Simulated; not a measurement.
# KCl: which structure is lowest

3 trial structures of KCl are relaxed, then compared.

Computed with an electronic-structure code (DFT r2SCAN, scalar-relativistic, plane waves, PAW, unless a step's input says otherwise).

## 1. The structure to begin with

It takes space group Pm-3m (No. 221, cubic). Conventional cell: a = 3.839 Å, b = 3.839 Å, c = 3.839 Å, α = 90.00°, β = 90.00°, γ = 90.00°. K (site symmetry m-3m) is surrounded by 8 Cl at 3.32 Å. Around Cl (site symmetry m-3m) lie 8 K at 3.32 Å.

Coordinates:

```
K Cl
1.0
     3.83920    0.00000    0.00000
     0.00000    3.83920    0.00000
     0.00000    0.00000    3.83920
K Cl
1 1
Direct
  0.00000 0.00000 0.00000
  0.50000 0.50000 0.50000
```

This is candidate A: structure listed in a database for this formula (Pm-3m, No. 221).

## 2. A first look at the start (candidate A)

input.yaml reads:

```yaml
crystal:
  lattice:
    - [3.839196, 0.0, 0.0]
    - [0.0, 3.839196, 0.0]
    - [0.0, 0.0, 3.839196]
  atoms:
    - { symbol: K, position: [0.0, 0.0, 0.0] }
    - { symbol: Cl, position: [0.5, 0.5, 0.5] }
basis:
  ecutwfc: 500
kpoints:
  mp_grid: { grid: [6, 6, 6] }
hamiltonian:
  xc: r2scan
scf:
  occupations: { method: gaussian, width: 0.1 }
  lower_state_search: "off"
output:
  forces: true
  stress: true
  eigenvalues: true
```

Started as:

```console
$ dft run input.yaml --threads 1 --pin off --max-ram 3072MiB --backend cpu --events-out ev --progress --plain --runs-dir out
```

What it wrote, cut to the lines that bear on the results:

```text
[...]
SCF converged after 6 iterations
Free energy (F): -2630.363971 eV
[...]
E sigma→0 (E₀):  -2630.363971 eV
Fermi energy:    4.517361 eV
[...]
--- Forces (eV/Å), atoms counted from 1 ---
  atom   1  K     -0.00000000     0.00000000    -0.00000000
  atom   2  Cl     0.00000000    -0.00000000     0.00000000
[...]
--- Stress (GPa, compression-positive) ---
       -1.074794       0.000000       0.000000
        0.000000      -1.074794       0.000000
        0.000000       0.000000      -1.074794
  P = ⅓ Tr σ = -1.0748 GPa (-10.748 kbar)
--- Band table (eV; the first three rows and the last of 20) ---
  k-point 0: bands = ["-27.3624", "-11.3811", "-9.9803", "-9.9803", "-9.9803", "1.5357", "1.5357", "1.5357", "7.2922", "8.8755", "8.8755", "13.1267"]
[...]
```

Run time: 3 s. Hardware: 1 thread of Arm Neoverse V1, shared host; peak memory 0.39 GiB.

The probe gives pressure -1.1 GPa, largest force 0.00 eV/Å, gap on this mesh 5.55 eV.

## 3. Relaxing cell and atoms (candidate A)

Changes to input.yaml since step 2:

```diff
@@ -15,4 +15,3 @@
 scf:
-  occupations: { method: gaussian, width: 0.1 }
-  lower_state_search: "off"
+  occupations: { method: gaussian, width: 0.02 }
 output:
@@ -21 +20,6 @@
   eigenvalues: true
+relax:
+  adjacent_minimum: "off"
+  f_tol: 0.01
+  max_steps: 80
+  cell: { stress_tol: 0.05 }
```

Started as:

```console
$ dft run input.yaml --threads 1 --pin off --max-ram 3072MiB --backend cpu --events-out ev --progress --plain --runs-dir out
```

What it wrote:

```text
Warning: RAYON_NUM_THREADS=1 ignored (pool sized by the plan → 1); use --threads N
Engine: dft, aarch64-unknown-linux-gnu
Pseudopotentials: kind: paw
Pseudopotential: K, paw, valence charge 9, recommended cutoff 500 eV (meta_gga), K.paw
Pseudopotential: Cl, paw, valence charge 7, recommended cutoff 500 eV (meta_gga), Cl.paw
Functional definition: r2SCAN
  parameter k0 = 0.174
  parameter k1 = 0.065
  parameter a1 = 4.9479
  exchange = r2scan_x(k0 = k0, k1 = k1, a1 = a1)
  correlation = r2scan_c
Crystal: 2 atoms, lattice volume = 56.588 Å³
Basis set: ecut = 500 eV, 1365 PW (Γ), exchange–correlation on 120×120×120 points (64 copies of the dense FFT grid, shifted against one another)
Bands: 12, of which v1, the nominal top of the filled ones, is band 8 counted from 1 (7 counted from 0)
Symmetry: 48 space group operations
Space group: Pm-3m (ITA 221), of the structure as read, at distance tolerance 3.8e-5 Å
k-points: 20 of 216
Non-local potential: K, projectors of the file, l = 0: 3, l = 1: 2, l = 2: 2
Non-local potential: Cl, projectors of the file, l = 0: 2, l = 1: 2, l = 2: 2
PAW form: soft (Blöchl's): semilocal exchange-correlation on the pseudo side does not see the compensation charge
PAW frozen core: K, regenerated for the run's functional (the file was generated under x = pbe(κ = 0.804, μ = 0.2195149727645171), c = pbe(β = 0.06672455060314922))
PAW frozen core: Cl, regenerated for the run's functional (the file was generated under x = pbe(κ = 0.804, μ = 0.2195149727645171), c = pbe(β = 0.06672455060314922))
PAW one-centre angular grid: K, 302 points (default); XC on 160 Gauss nodes
PAW one-centre angular grid: Cl, 302 points (default); XC on 160 Gauss nodes
Initial density: superposition of atomic densities (neutral atoms: chi_scale 0, normalization atom), corrected by the library's trained network
Initial wavefunctions: pseudopotential atomic-orbital guess
Functional: x = r2scan, c = r2scan; τ floored in thin density (d = 2e-4 eV/Å³)
SCF iter   1: F=—  HF=-2630.348933 eV  |F-HF|=—  |Δ(HF+E_count)|=         —  Δρ=4.19e-3  dr2=5.54e-3  dr2_τ=1.21e-3  ethr=1.77e-3  ⟨swp⟩=7.0  Hψ=1627  notcnv=0
preconditioner: auto → none  [insulator: Δε(μ)=5.561 eV  Ē_g=16.177 eV  σ=0.020 eV  W_gap=1.00  n_scr=6 (ndim 8)  ℏωp=18.5 eV  f_vac=0.010  D(μ)=0.00/eV (n_scr^D=0)  ε∞_Penn≈2.3]
SCF iter   2: F=—  HF=-2630.363894 eV  |F-HF|=—  |Δ(HF+E_count)|=   1.50e-2  Δρ=1.69e-3  dr2=7.11e-4  dr2_τ=7.57e-5  ethr=3.46e-5  ⟨swp⟩=2.4  Hψ=633  notcnv=0
SCF iter   3: F=—  HF=-2630.363965 eV  |F-HF|=—  |Δ(HF+E_count)|=   7.13e-5  Δρ=4.84e-4  dr2=5.73e-5  dr2_τ=1.23e-5  ethr=4.44e-6  ⟨swp⟩=2.8  Hψ=436  notcnv=0
SCF iter   4: F=—  HF=-2630.363970 eV  |F-HF|=—  |Δ(HF+E_count)|=   4.69e-6  Δρ=8.55e-5  dr2=1.60e-6  dr2_τ=9.99e-7  ethr=3.58e-7  ⟨swp⟩=2.0  Hψ=307  notcnv=0
iter 5 did not close the SCF: its close was put off for the readings that it lacked (scf_convergence_deferred on its scf_iter line)
SCF iter   5: F=-2630.363971 eV  HF=-2630.363971 eV  |F-HF|=3.28e-8  |Δ(HF+E_count)|=   9.62e-7  Δρ=1.13e-5  dr2=1.98e-8  dr2_τ=8.22e-9  ethr=9.99e-9  ⟨swp⟩=2.5  Hψ=407  notcnv=0
SCF iter   6: F=-2630.363971 eV  HF=-2630.363971 eV  |F-HF|=7.63e-10  |Δ(HF+E_count)|=   3.59e-8  Δρ=1.35e-6  dr2=5.98e-10  dr2_τ=1.20e-10  ethr=1.24e-10  ⟨swp⟩=1.1  Hψ=723  notcnv=0
SCF 1 converged in 6 iterations: F = -2630.363971 eV  dr2 = 5.98e-10
relax step   1: F+E_penalty+E_count = -2630.36397062 eV  Δ(F+E_penalty+E_count) = +0.000e0 eV  max|allowed force component| = 5.259e-31 eV/Å  Δτ_max = 0.0000 Å  P = -1.075 GPa  Ω = 56.588 Å³  (6 SCF iters, dr2 threshold 1.00e-7 eV, accepted)
Crystal: 2 atoms, lattice volume = 55.153 Å³
Initial density: handed on by an earlier stage of this run
Initial wavefunctions: those handed on with the density
iter 1 solved again at ethr=1.82e-6 eV; its pass at ethr=3.10e-3 eV (dr2=2.91e-4 eV) is discarded
SCF iter   1: F=—  HF=-2630.365803 eV  |F-HF|=—  |Δ(HF+E_count)|=         —  Δρ=4.94e-4  dr2=3.10e-4  dr2_τ=4.35e-3  ethr=1.82e-6  ⟨swp⟩=1.1  Hψ=1834  notcnv=0
preconditioner: auto → none  [insulator: Δε(μ)=5.681 eV  Ē_g=16.256 eV  σ=0.020 eV  W_gap=1.00  n_scr=6 (ndim 8)  ℏωp=18.7 eV  f_vac=0.006  D(μ)=0.00/eV (n_scr^D=0)  ε∞_Penn≈2.3]
SCF iter   2: F=—  HF=-2630.371650 eV  |F-HF|=—  |Δ(HF+E_count)|=   5.85e-3  Δρ=2.62e-4  dr2=6.37e-5  dr2_τ=5.24e-6  ethr=1.82e-6  ⟨swp⟩=3.0  Hψ=525  notcnv=0
SCF iter   3: F=—  HF=-2630.371640 eV  |F-HF|=—  |Δ(HF+E_count)|=   1.02e-5  Δρ=1.62e-4  dr2=2.08e-5  dr2_τ=1.83e-6  ethr=3.98e-7  ⟨swp⟩=2.0  Hψ=389  notcnv=0
SCF iter   4: F=—  HF=-2630.371639 eV  |F-HF|=—  |Δ(HF+E_count)|=   6.57e-8  Δρ=4.22e-5  dr2=9.86e-7  dr2_τ=3.71e-7  ethr=1.30e-7  ⟨swp⟩=2.0  Hψ=380  notcnv=0
SCF iter   5: F=—  HF=-2630.371639 eV  |F-HF|=—  |Δ(HF+E_count)|=   1.20e-7  Δρ=2.23e-5  dr2=3.78e-7  dr2_τ=2.03e-8  ethr=1.25e-9  ⟨swp⟩=5.2  Hψ=1227  notcnv=0
SCF iter   6: F=-2630.371639 eV  HF=-2630.371639 eV  |F-HF|=1.03e-8  |Δ(HF+E_count)|=   6.12e-8  Δρ=4.76e-6  dr2=1.56e-8  dr2_τ=6.58e-10  ethr=1.25e-9  ⟨swp⟩=5.0  Hψ=1122  notcnv=0
SCF 2 converged in 6 iterations: F = -2630.371639 eV  dr2 = 1.56e-8
relax step   2: F+E_penalty+E_count = -2630.37163925 eV  Δ(F+E_penalty+E_count) = -7.669e-3 eV  max|allowed force component| = 3.287e-31 eV/Å  Δτ_max = 0.0000 Å  P = -0.598 GPa  Ω = 55.153 Å³  energy of the carried Pulay correction = +1.223e-4 eV  (6 SCF iters, dr2 threshold 2.00e-7 eV, accepted)
Crystal: 2 atoms, lattice volume = 53.453 Å³
Basis set: ecut = 500 eV, 1357 PW (Γ), exchange–correlation on 120×120×120 points (64 copies of the dense FFT grid, shifted against one another)
iter 1 solved again at ethr=2.36e-6 eV; its pass at ethr=3.10e-3 eV (dr2=3.78e-4 eV) is discarded
SCF iter   1: F=—  HF=-2630.366856 eV  |F-HF|=—  |Δ(HF+E_count)|=         —  Δρ=5.98e-4  dr2=4.31e-4  dr2_τ=6.50e-3  ethr=2.36e-6  ⟨swp⟩=1.8  Hψ=1850  notcnv=0
preconditioner: auto → none  [insulator: Δε(μ)=5.831 eV  Ē_g=16.336 eV  σ=0.020 eV  W_gap=1.00  n_scr=6 (ndim 8)  ℏωp=19.0 eV  f_vac=0.003  D(μ)=0.00/eV (n_scr^D=0)  ε∞_Penn≈2.4]
SCF iter   2: F=—  HF=-2630.374702 eV  |F-HF|=—  |Δ(HF+E_count)|=   7.85e-3  Δρ=3.20e-4  dr2=8.79e-5  dr2_τ=7.98e-6  ethr=2.36e-6  ⟨swp⟩=3.0  Hψ=554  notcnv=0
SCF iter   3: F=—  HF=-2630.374682 eV  |F-HF|=—  |Δ(HF+E_count)|=   1.93e-5  Δρ=1.94e-4  dr2=2.82e-5  dr2_τ=2.70e-6  ethr=5.49e-7  ⟨swp⟩=2.0  Hψ=443  notcnv=0
SCF iter   4: F=—  HF=-2630.374682 eV  |F-HF|=—  |Δ(HF+E_count)|=   3.16e-7  Δρ=3.85e-5  dr2=6.43e-7  dr2_τ=3.67e-7  ethr=1.76e-7  ⟨swp⟩=2.0  Hψ=380  notcnv=0
SCF iter   5: F=—  HF=-2630.374682 eV  |F-HF|=—  |Δ(HF+E_count)|=   5.34e-8  Δρ=1.86e-5  dr2=2.51e-7  dr2_τ=1.81e-8  ethr=1.25e-9  ⟨swp⟩=5.2  Hψ=1193  notcnv=0
SCF iter   6: F=-2630.374682 eV  HF=-2630.374682 eV  |F-HF|=2.67e-9  |Δ(HF+E_count)|=   2.43e-8  Δρ=2.99e-6  dr2=5.01e-9  dr2_τ=2.85e-10  ethr=1.25e-9  ⟨swp⟩=5.0  Hψ=1091  notcnv=0
SCF 3 converged in 6 iterations: F = -2630.374682 eV  dr2 = 5.01e-9
relax step   3: F+E_penalty+E_count = -2630.37468190 eV  Δ(F+E_penalty+E_count) = -3.043e-3 eV  max|allowed force component| = 3.287e-30 eV/Å  Δτ_max = 0.0000 Å  P = +0.074 GPa  Ω = 53.453 Å³  energy of the carried Pulay correction = +2.714e-4 eV  (6 SCF iters, dr2 threshold 2.00e-7 eV, accepted)
Crystal: 2 atoms, lattice volume = 53.635 Å³
iter 1 solved again at ethr=2.34e-8 eV; its pass at ethr=3.10e-3 eV (dr2=3.74e-6 eV) is discarded
SCF iter   1: F=—  HF=-2630.374558 eV  |F-HF|=—  |Δ(HF+E_count)|=         —  Δρ=6.22e-5  dr2=4.56e-6  dr2_τ=7.71e-5  ethr=2.34e-8  ⟨swp⟩=2.0  Hψ=1770  notcnv=0
preconditioner: auto → none  [insulator: Δε(μ)=5.798 eV  Ē_g=16.286 eV  σ=0.020 eV  W_gap=1.00  n_scr=6 (ndim 8)  ℏωp=19.0 eV  f_vac=0.003  D(μ)=0.00/eV (n_scr^D=0)  ε∞_Penn≈2.4]
SCF iter   2: F=—  HF=-2630.374705 eV  |F-HF|=—  |Δ(HF+E_count)|=   1.48e-4  Δρ=3.31e-5  dr2=1.08e-6  dr2_τ=5.65e-8  ethr=2.34e-8  ⟨swp⟩=2.0  Hψ=479  notcnv=0
SCF iter   3: F=—  HF=-2630.374705 eV  |F-HF|=—  |Δ(HF+E_count)|=   3.16e-7  Δρ=2.26e-5  dr2=3.85e-7  dr2_τ=2.91e-8  ethr=6.73e-9  ⟨swp⟩=2.0  Hψ=371  notcnv=0
SCF iter   4: F=—  HF=-2630.374705 eV  |F-HF|=—  |Δ(HF+E_count)|=   1.17e-8  Δρ=7.82e-6  dr2=3.51e-8  dr2_τ=9.96e-9  ethr=2.40e-9  ⟨swp⟩=2.0  Hψ=380  notcnv=0
SCF iter   5: F=-2630.374705 eV  HF=-2630.374705 eV  |F-HF|=3.06e-9  |Δ(HF+E_count)|=   9.15e-9  Δρ=3.26e-6  dr2=5.71e-9  dr2_τ=3.44e-10  ethr=8.52e-11  ⟨swp⟩=4.0  Hψ=743  notcnv=0
SCF 4 converged in 5 iterations: F = -2630.374705 eV  dr2 = 5.71e-9
relax step   4: F+E_penalty+E_count = -2630.37470507 eV  Δ(F+E_penalty+E_count) = -2.317e-5 eV  max|allowed force component| = 2.268e-30 eV/Å  Δτ_max = 0.0000 Å  P = -0.004 GPa  Ω = 53.635 Å³  energy of the carried Pulay correction = +2.553e-4 eV  (5 SCF iters, dr2 threshold 1.36e-8 eV, accepted)
Initial wavefunctions: pseudopotential atomic-orbital guess (no wavefunctions were taken with the density)
iter 1 solved again at ethr=1.61e-7 eV; its pass at ethr=3.10e-3 eV (dr2=2.58e-5 eV) is discarded
SCF iter   1: F=—  HF=-2630.374470 eV  |F-HF|=—  |Δ(HF+E_count)|=         —  Δρ=6.11e-5  dr2=1.89e-7  dr2_τ=1.08e-6  ethr=1.61e-7  ⟨swp⟩=3.4  Hψ=2321  notcnv=0
preconditioner: auto → none  [insulator: Δε(μ)=5.801 eV  Ē_g=16.291 eV  σ=0.020 eV  W_gap=1.00  n_scr=6 (ndim 8)  ℏωp=19.0 eV  f_vac=0.003  D(μ)=0.00/eV (n_scr^D=0)  ε∞_Penn≈2.4]
SCF iter   2: F=—  HF=-2630.374473 eV  |F-HF|=—  |Δ(HF+E_count)|=   3.23e-6  Δρ=3.12e-5  dr2=4.79e-8  dr2_τ=5.78e-8  ethr=1.18e-9  ⟨swp⟩=2.3  Hψ=395  notcnv=0
SCF iter   3: F=—  HF=-2630.374474 eV  |F-HF|=—  |Δ(HF+E_count)|=   1.80e-7  Δρ=2.24e-6  dr2=2.89e-9  dr2_τ=5.13e-10  ethr=2.99e-10  ⟨swp⟩=2.0  Hψ=400  notcnv=0
SCF iter   4: F=—  HF=-2630.374474 eV  |F-HF|=—  |Δ(HF+E_count)|=  5.06e-10  Δρ=3.99e-7  dr2=2.36e-11  dr2_τ=1.30e-11  ethr=1.81e-11  ⟨swp⟩=2.0  Hψ=356  notcnv=0
SCF iter   5: F=-2630.374474 eV  HF=-2630.374474 eV  |F-HF|=2.27e-12  |Δ(HF+E_count)|=  5.68e-11  Δρ=8.56e-8  dr2=1.21e-12  dr2_τ=6.91e-13  ethr=1.00e-12  ⟨swp⟩=5.0  Hψ=916  notcnv=0
SCF 5 converged in 5 iterations: F = -2630.374474 eV  dr2 = 1.21e-12
relax step   5: F+E_penalty+E_count = -2630.37447352 eV  Δ(F+E_penalty+E_count) = +2.315e-4 eV  max|allowed force component| = 1.249e-30 eV/Å  Δτ_max = 0.0000 Å  P = -0.006 GPa  Ω = 53.635 Å³  stress off target by 5.74e-3 GPa  SCF on the basis re-selected at this cell (its energy is not comparable with the rows above)  (5 SCF iters)
basis re-selected at this cell: Δ(F+E_penalty+E_count) = +2.315e-4 eV, ΔP = -0.001 GPa vs the last step (what re-selecting the basis moved, of the pressure what is left beyond the Pulay correction that the steps carried, after the strain that the cell walked since its last selection, with what the two solves' SCF thresholds leave and, on support functions, any second-order correction that the steps lacked; it is no measure of the basis error at this ecutwfc). This SCF's stress stands 5.74e-3 GPa from its target on what of the cell is left free (relax.cell.stress_tol is 5.00e-2 GPa) and its largest allowed force component is 1.25e-30 eV/Å (relax.f_tol is 1.00e-2 eV/Å): within both
SCF converged after 5 iterations
Free energy (F): -2630.374474 eV
Harris-Foulkes:  -2630.374474 eV  (|F-HF|=2.27e-12)
Internal energy: -2630.374474 eV  (E = F + TS)
E sigma→0 (E₀):  -2630.374474 eV
Fermi energy:    5.075920 eV
--- Per-component energies (eV) ---
  E_band       = -124.623323
  E_kinetic    = 415.720067
  E_local      = -735.363840  (includes V_loc(G=0)·N_el)
  E_nonlocal   = 40.787001
  E_hartree    = 239.378126
  E_xc         = -239.058502
  E_vxc        = -322.386624  (∫ρ·V_xc dr)
  E_paw        = -1454.410158  (= ΣΔE_a)
  E_vpaw       = -20.444309  (= ΣTr[D̂ρ^β])
  E_aug_tail   = 0.000031  (compensation charges beyond the density's cutoff)
  E_vtau       = 18.308100  (kinetic-family band-sum trace: ∫τ·v_τ [+ j·A + Jᵃ·Aᵃ] dr)
  E_ewald      = -897.094607
  E_core_change = -0.332592  (= ΣΔE_core)
  E_smearing   = -0.000000  (= −TS)
  E_closure    = -0.000000  (closes the sum)
  Σ components = -2630.374474   (vs F -2630.374474, Δ=0.00e0)
--- Forces (eV/Å), atoms counted from 1 ---
  atom   1  K     -0.00000000     0.00000000     0.00000000
  atom   2  Cl     0.00000000     0.00000000     0.00000000
  max |Σ_I F_I| component: 2.50e-30 eV/Å
--- Stress (GPa, compression-positive) ---
       -0.005736       0.000000       0.000000
        0.000000      -0.005736      -0.000000
        0.000000      -0.000000      -0.005736
  P = ⅓ Tr σ = -0.0057 GPa (-0.057 kbar)
--- Band table (eV; the first three rows and the last of 20) ---
  k-point 0: bands = ["-26.8380", "-11.0514", "-9.4457", "-9.4457", "-9.4457", "1.9603", "1.9603", "1.9603", "7.9764", "9.2565", "9.2565", "13.6943"]
  k-point 1: bands = ["-26.8321", "-11.0856", "-9.4364", "-9.4364", "-9.4203", "1.4505", "1.9562", "1.9562", "8.6097", "9.4981", "9.8696", "13.6052"]
  k-point 2: bands = ["-26.8203", "-11.1592", "-9.4177", "-9.4177", "-9.3576", "0.6254", "1.9470", "1.9470", "9.9233", "10.1613", "11.0864", "13.5575"]
  k-point 19: bands = ["-26.7723", "-10.5776", "-9.6407", "-9.6407", "-9.6407", "0.7184", "0.7184", "0.7184", "11.7826", "11.7826", "11.7826", "13.1092"]
--- Relaxed structure (4 steps of the walk, 4 accepted, 1 SCFs on fresh bases) ---
  F+E_penalty+E_count = -2630.37447352 eV   max|allowed force component| = 1.249e-30 eV/Å   (the final SCF, on the basis selected at the relaxed cell)
  cell:  # Å, volume = 53.6348 Å³
    - [3.7712226031716223, 3.7716128077583363e-34, -5.1358131850326295e-34]
    - [3.7716128077583363e-34, 3.7712226031716223, 2.5679065925163143e-34]
    - [0.0, 2.5679065925163143e-34, 3.7712226031716223]
  atoms:
    - { symbol: K, position: [4.311048578923404e-36, 7.838270143183861e-37, 5.703092133112055e-48] }
    - { symbol: Cl, position: [0.5, 0.5, 0.5] }
```

It took 14 s on 1 thread of Arm Neoverse V1, shared host; peak memory 0.41 GiB.

The steps of the relaxation:

| step | E - E(step 1) (eV/cell) | largest force component (eV/Å) | pressure (GPa) | volume (Å³) |
| --- | --- | --- | --- | --- |
| 1 | 0.0000 | 0.0000 | -1.07 | 56.59 |
| 2 | -0.0077 | 0.0000 | -0.60 | 55.15 |
| 3 | -0.0107 | 0.0000 | 0.07 | 53.45 |
| 4 | -0.0107 | 0.0000 | 0.00 | 53.63 |
| 5 | -0.0105 | 0.0000 | -0.01 | 53.63 |

Step 1 is the start. Step 5 repeats the geometry before it on a plane-wave basis chosen anew for that cell, so its energy need not be comparable with the rows above.

|  | before | after | change |
| --- | --- | --- | --- |
| a (Å) | 3.839 | 3.771 | -1.8 % |
| b (Å) | 3.839 | 3.771 | -1.8 % |
| c (Å) | 3.839 | 3.771 | -1.8 % |
| volume (Å³/atom) | 28.29 | 26.82 | -5.2 % |
| shortest distance (Å) | 3.325 | 3.266 | -1.8 % |
| space group (0.01 Å) | Pm-3m | Pm-3m | same |

Forces and stress were held to the start's 48 operations: a distortion of lower symmetry was not tested.

## 4. A further run, with the input changed

input.yaml reads:

```yaml
crystal:
  lattice:
    - [3.7712226032, 0.0, 0.0]
    - [0.0, 3.7712226032, 0.0]
    - [0.0, 0.0, 3.7712226032]
  atoms:
    - { symbol: K, position: [0.0, 0.0, 0.0] }
    - { symbol: Cl, position: [0.5, 0.5, 0.5] }
basis:
  ecutwfc: 500
kpoints:
  mp_grid: { grid: [6, 6, 6] }
hamiltonian:
  xc: r2scan
  hubbard: { sites: [{ species: Cl, l: f, u_eff: 30.0 }] }
scf:
  occupations: { method: gaussian, width: 0.02 }
  max_iter: 100
output:
  forces: true
  eigenvalues: true
  stress: true
```

Started as:

```console
$ dft run input.yaml --threads 1 --pin off --max-ram 3072MiB --backend cpu --events-out ev --progress --plain --runs-dir out
```

What it wrote:

```text
Error: inconsistent input (hamiltonian.hubbard.sites[].l, hamiltonian.hubbard.sites[].shell): the file of Cl doesn't list 4f, and it can't be added: PBE doesn't bind the shell 4f of the free atom, whose level lies at +1.14 eV. Type an atom or ion with it (hamiltonian.pseudopotentials.projection_atoms), take another file or name another shell
```

Run time: 0.2 s. Hardware: 1 thread of Arm Neoverse V1, shared host; peak memory 0.075 GiB.

## 5. Diagnosis

Nothing was computed: the input was turned down at the start. It says: «inconsistent input (hamiltonian.hubbard.sites[].l, hamiltonian.hubbard.sites[].shell): the file of Cl doesn't list 4f, and it can't be added: PBE doesn't bind the shell 4f of the free atom, whose level lies at +1.14 eV ...»

In the input, hamiltonian.hubbard.sites is [{species: Cl, l: f, u_eff: 30.0}]. The Hubbard term names a species or shell that the system's potentials don't have.

Remedy: delete hamiltonian.hubbard.sites.

## 6. Candidate B: structure listed in a database for this formula (Fm-3m, No. 225)

Symmetry: Fm-3m, No. 225, cubic system. The conventional cell has a = 6.284 Å, b = 6.284 Å, c = 6.284 Å, α = 90.00°, β = 90.00°, γ = 90.00°. K (site symmetry m-3m) is surrounded by 6 Cl at 3.14 Å. Cl (site symmetry m-3m) is surrounded by 6 K at 3.14 Å.

```cif
data_structure
_symmetry_space_group_name_H-M 'Fm-3m'
_symmetry_Int_Tables_number 225
_cell_length_a 6.2837
_cell_length_b 6.2837
_cell_length_c 6.2837
_cell_angle_alpha 90.000
_cell_angle_beta 90.000
_cell_angle_gamma 90.000
_cell_volume 248.12
loop_
_atom_site_label
_atom_site_type_symbol
_atom_site_symmetry_multiplicity
_atom_site_Wyckoff_symbol
_atom_site_fract_x
_atom_site_fract_y
_atom_site_fract_z
_atom_site_occupancy
K1 K 4 a 0.00000 0.00000 0.00000 1
Cl1 Cl 4 b 0.50000 0.00000 0.00000 1
```

## 7. Probe: one point at the start (candidate B)

input.yaml reads:

```yaml
crystal:
  lattice:
    - [0.0, 3.1418713, 3.1418713]
    - [3.1418713, 0.0, 3.1418713]
    - [3.1418713, 3.1418713, 0.0]
  atoms:
    - { symbol: K, position: [0.0, 0.0, 0.0] }
    - { symbol: Cl, position: [0.5, 0.5, 0.5] }
basis:
  ecutwfc: 500
kpoints:
  mp_grid: { grid: [6, 6, 6] }
hamiltonian:
  xc: r2scan
scf:
  occupations: { method: gaussian, width: 0.1 }
  lower_state_search: "off"
output:
  forces: true
  stress: true
  eigenvalues: true
```

Started as:

```console
$ dft run input.yaml --threads 1 --pin off --max-ram 3072MiB --backend cpu --events-out ev --progress --plain --runs-dir out
```

What it wrote, cut to the lines that bear on the results:

```text
[...]
SCF converged after 6 iterations
Free energy (F): -2630.473042 eV
[...]
E sigma→0 (E₀):  -2630.473042 eV
Fermi energy:    3.384857 eV
[...]
--- Forces (eV/Å), atoms counted from 1 ---
  atom   1  K     -0.00000000     0.00000000    -0.00000000
  atom   2  Cl     0.00000000    -0.00000000     0.00000000
[...]
--- Stress (GPa, compression-positive) ---
        0.086093      -0.000000      -0.000000
       -0.000000       0.086093       0.000000
       -0.000000      -0.000000       0.086093
  P = ⅓ Tr σ = 0.0861 GPa (0.861 kbar)
--- Band table (eV; the first three rows and the last of 16) ---
  k-point 0: bands = ["-27.7215", "-12.2045", "-10.4126", "-10.4126", "-10.4126", "0.4632", "0.4632", "0.4632", "6.3046", "9.4787", "9.4787", "9.4787"]
[...]
```

Wall time 3.5 s (1 thread of Arm Neoverse V1, shared host); peak memory 0.48 GiB.

From the probe: pressure 0.1 GPa, largest force 0.00 eV/Å, gap on this mesh 5.84 eV.

(Continued in part 2 of 4.)
